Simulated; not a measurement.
Program: an electronic-structure code.

input.yaml

```yaml
crystal:
  lattice:
    - [-3.351, -5.804102, 0.0]
    - [5.0265, -2.902051, 0.0]
    - [0.0, 0.0, 5.226]
  atoms:
    - { symbol: Zn, position: [0.47498747, 0.35784725, -0.03725678] }
    - { symbol: Zn, position: [0.47181728, 0.68922561, 0.50880354] }
    - { symbol: O, position: [0.4466663, 0.39417239, 0.33876891] }
    - { symbol: O, position: [0.49310623, 0.68629904, 0.88609691] }
    - { symbol: Zn, position: [0.24115158, 0.85797503, -0.01663955] }
    - { symbol: Zn, position: [0.24956473, 0.16329599, 0.47023754] }
    - { symbol: O, position: [0.23528581, 0.85635086, 0.35131453] }
    - { symbol: O, position: [0.23520337, 0.18704543, 0.83941113] }
    - { symbol: Zn, position: [0.00917195, 0.32780164, -0.0132785] }
    - { symbol: Zn, position: [0.03870434, 0.6756078, 0.49582383] }
    - { symbol: O, position: [-0.01495955, 0.39082513, 0.36943029] }
    - { symbol: O, position: [0.0079181, 0.69670389, 0.88312383] }
    - { symbol: Zn, position: [0.74260923, 0.82886318, 0.01716202] }
    - { symbol: Zn, position: [0.75745287, 0.0609742, 0.61241717] }
    - { symbol: O, position: [0.74320988, 0.82878016, 0.3804602] }
    - { symbol: O, position: [0.73603004, 0.17274273, 0.93670036] }
    - { symbol: Cu, position: [0.71843683, 0.36487314, 0.3282761] }
total_charge: 1
basis:
  ecutwfc: 420.0
kpoints:
  mp_grid: { grid: [2, 2, 2] }
hamiltonian:
  xc: lda
  pseudopotentials: { kind: paw, paw: { folder: soft_1 } }
scf:
  occupations: { method: fermi_dirac, width: 0.05 }
  lower_state_search: "off"
  max_iter: 70
md:
  timestep: 1
  n_steps: 25
  ensemble: nvt_langevin
  temperature: 840.0
  initial_velocities: maxwell_boltzmann
  seed: 176503
  pressure: 1.0
```

Command:

```bash
$ dft run input.yaml --threads 1 --pin off --max-ram 3072MiB --backend cpu --events-out ev --progress --plain --runs-dir out
```

Problem. What happens when this is run?

Solution. The input was rejected before any iteration.

```
Error: invalid value for `md.pressure`: only applies to ensemble: npt_langevin — drop it or switch ensemble
```

Run time: the LDA dynamics run behind this (17 atoms in its input) lasted 0.03 s of wall time on one thread of Arm Neoverse V1. The host was shared, and the program was a development build.
